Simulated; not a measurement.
# AlPt (Pm-3m): cell relaxations under several functionals from a Python script

A script is to give cell relaxations under several functionals; the system is AlPt (Pm-3m).

Program: an electronic-structure code, driven from Python. The levels of theory stand in the script. These are calculated values, not measurements.

## (1) Starting point

Symmetry: Pm-3m, No. 221, cubic system. The conventional cell has a = 3.092 Å, b = 3.092 Å, c = 3.092 Å, α = 90.00°, β = 90.00°, γ = 90.00°. Around Al (site symmetry m-3m) lie 8 Pt at 2.68 Å. Pt (site symmetry m-3m) has 8 Al at 2.68 Å in its first shell of neighbours.

The script holds or builds the structure itself.

## (2) Script

File lattice.py:

```python
'''Relaxed cell of AlPt under several functionals.'''

import argparse
import warnings

import dft as az
import numpy as np

parser = argparse.ArgumentParser(description='Relaxed cell of AlPt under several functionals.')
parser.add_argument('--mesh', type=int, nargs=3, required=True, help='k-point sampling')
parser.add_argument('--occupations', default='cold', help='how the bands are filled')
parser.add_argument('--sigma', type=float, required=True, help='smearing width (eV)')
parser.add_argument('--force-tol', type=float, default=0.02, help='force threshold (eV/A)')
args = parser.parse_args()

def edges_and_angles(cell):
    cell = np.asarray(cell)
    a, b, c = np.linalg.norm(cell, axis=1)
    cosines = cell[1] @ cell[2] / (b * c), cell[0] @ cell[2] / (a * c), cell[0] @ cell[1] / (a * b)
    return (a, b, c, *np.degrees(np.arccos(cosines)))

warnings.simplefilter('ignore', az.DeckWarning)

vectors = np.array([
    [3.091546, 0.0, 0.0],
    [0.0, 3.091546, 0.0],
    [0.0, 0.0, 3.091546],
])
alpt = (
    az.Lattice.of(vectors)
    .atom('Al', (0.0, 0.0, 0.0))
    .atom('Pt', (0.5, 0.5, 0.5))
)

setup = (
    alpt.calculation()
    .kpoints(*args.mesh)
    .occupations(args.occupations, width=args.sigma)
    .relax(cell=True, force_tolerance=args.force_tol)
)

levels = [('pbesol', 'd3bj'), ('r2scan', 'd4'), ('lda', 'none')]
print('level            a       b       c    alpha   beta  gamma  V/atom  steps')
for name, dispersion in levels:
    seen = []
    run = setup.functional(name, dispersion=dispersion).session().plan()
    res = run.execute(on_event=lambda e: seen.append(e) if e['event'] == 'relax_step' else None)
    cell = res.lattice.cell_ang
    label = name if dispersion == 'none' else f'{name}+{dispersion}'
    print('{:13s} {:7.4f} {:7.4f} {:7.4f} {:6.2f} {:6.2f} {:6.2f}'.format(label, *edges_and_angles(cell)), f'{abs(np.linalg.det(cell)) / len(res.lattice.sites):7.3f} {len(seen):5d}')
```

## (3) The input behind the calls

The package turns the script's settings into the engine's input (first run):

```yaml
crystal:
  lattice:
    - [3.091546, 0.0, 0.0]
    - [0.0, 3.091546, 0.0]
    - [0.0, 0.0, 3.091546]
  atoms:
    - { symbol: Al, position: [0.0, 0.0, 0.0] }
    - { symbol: Pt, position: [0.5, 0.5, 0.5] }
kpoints:
  mp_grid:
    grid: [13, 13, 13]
hamiltonian:
  xc: pbesol
  dispersion: d3bj
scf:
  occupations:
    method: cold
    width: 0.15
relax:
  f_tol: 0.02
  cell: {}
```

## (4) Launch

Launch:

```console
$ python lattice.py --mesh 13 13 13 --sigma 0.15
```

Log:

```text
level            a       b       c    alpha   beta  gamma  V/atom  steps
pbesol+d3bj    3.0294  3.0294  3.0294  90.00  90.00  90.00  13.900     5
r2scan+d4      3.0573  3.0573  3.0573  90.00  90.00  90.00  14.289     5
lda            3.0386  3.0386  3.0386  90.00  90.00  90.00  14.028     5
```

Wall time 40 s (1 thread of Arm Neoverse V1, shared host); peak memory 0.5 GiB.

## (5) Inputs of later runs

The engine's inputs for the other runs:

Run 2, against run 1:

```diff
@@ -13,2 +13,2 @@
-  xc: pbesol
-  dispersion: d3bj
+  xc: r2scan
+  dispersion: d4
```

Run 3, against run 1:

```diff
@@ -13,2 +13,2 @@
-  xc: pbesol
-  dispersion: d3bj
+  xc: lda
+  dispersion: none
```

## (6) The engine's runs

One row for each of the 3 runs:

```tsv
run	functional	dispersion	energy (eV/atom)	final volume (Å³/atom)	pressure (GPa)	SCF cycles in all	CPU time (s)
1	pbesol	d3bj	-6455.6807	13.90	-0.02	24	8.8
2	r2scan	d4	-6539.7782	14.29	-0.01	27	21
3	lda	none	-6379.8866	14.03	-0.02	24	9
```

Energies are free energies F = E - TS of the smeared occupations. Totals under unlike functionals or potentials can't be compared directly.

## (7) The relaxation of run 1, step by step

The steps of the relaxation:

```
step  energy from step 1 (eV/cell)  largest force component (eV/Å)  pressure (GPa)  volume (Å³)
   1                        0.0000                          0.0000          -11.65        29.55
   2                       -0.0245                          0.0000           11.51        26.52
   3                       -0.0674                          0.0000           -1.13        27.94
   4                       -0.0679                          0.0000           -0.01        27.80
   5                       -0.0674                          0.0000           -0.02        27.80
```

Step 1 is the start. Step 5 repeats the geometry before it on a plane-wave basis chosen anew for that cell, so its energy need not be comparable with the rows above.

|  | before | after | change |
| --- | --- | --- | --- |
| a (Å) | 3.092 | 3.029 | -2.0 % |
| b (Å) | 3.092 | 3.029 | -2.0 % |
| c (Å) | 3.092 | 3.029 | -2.0 % |
| volume (Å³/atom) | 14.77 | 13.90 | -5.9 % |
| shortest distance (Å) | 2.677 | 2.624 | -2.0 % |
| space group (0.01 Å) | Pm-3m | Pm-3m | same |

Forces and stress were held to the start's 48 operations: a distortion of lower symmetry was not tested.

## (8) Path of the relaxation of run 3

The steps of the relaxation:

| step | E - E(step 1) (eV/cell) | largest force component (eV/Å) | pressure (GPa) | volume (Å³) |
| --- | --- | --- | --- | --- |
| 1 | 0.0000 | 0.0000 | -9.83 | 29.55 |
| 2 | -0.0194 | 0.0000 | 9.13 | 26.98 |
| 3 | -0.0483 | 0.0000 | -0.79 | 28.16 |
| 4 | -0.0486 | 0.0000 | -0.01 | 28.06 |
| 5 | -0.0482 | 0.0000 | -0.02 | 28.06 |

Step 1 is the start. Step 5 repeats the geometry before it on a plane-wave basis chosen anew for that cell, so its energy need not be comparable with the rows above.

|  | before | after | change |
| --- | --- | --- | --- |
| a (Å) | 3.092 | 3.039 | -1.7 % |
| b (Å) | 3.092 | 3.039 | -1.7 % |
| c (Å) | 3.092 | 3.039 | -1.7 % |
| volume (Å³/atom) | 14.77 | 14.03 | -5.1 % |
| shortest distance (Å) | 2.677 | 2.631 | -1.7 % |
| space group (0.01 Å) | Pm-3m | Pm-3m | same |

The run keeps the 48 symmetry operations of the start, so it could not have lowered the symmetry.

## (9) Summary of results

```
      quantity                                             value
 runs compared                                                 3
relaxed volume  13.90 (pbesol d3bj) to 14.29 Å³/atom (r2scan d4)
```

What this shows: From smallest to largest: PBEsol+D3BJ (13.90 Å³ an atom, -5.9 % against the start), LDA (14.03 Å³ an atom, -5.1 % against the start) and r2SCAN+D4 (14.29 Å³ an atom, -3.3 % against the start). The spread is 2.8 % in volume. In run 1, the volume shrank by 5.9 % over 3 moves, and the space group stayed Pm-3m. In run 3, the volume shrank by 5.1 % over 3 moves, and the space group stayed Pm-3m. Notes:
- Forces vanish by symmetry, so the ions can't move, and the end may be a saddle.
- Spin-orbit coupling, which matters for elements this heavy, is left out.
- The structure comes from a database of computed cells and needn't be a stable or known phase.
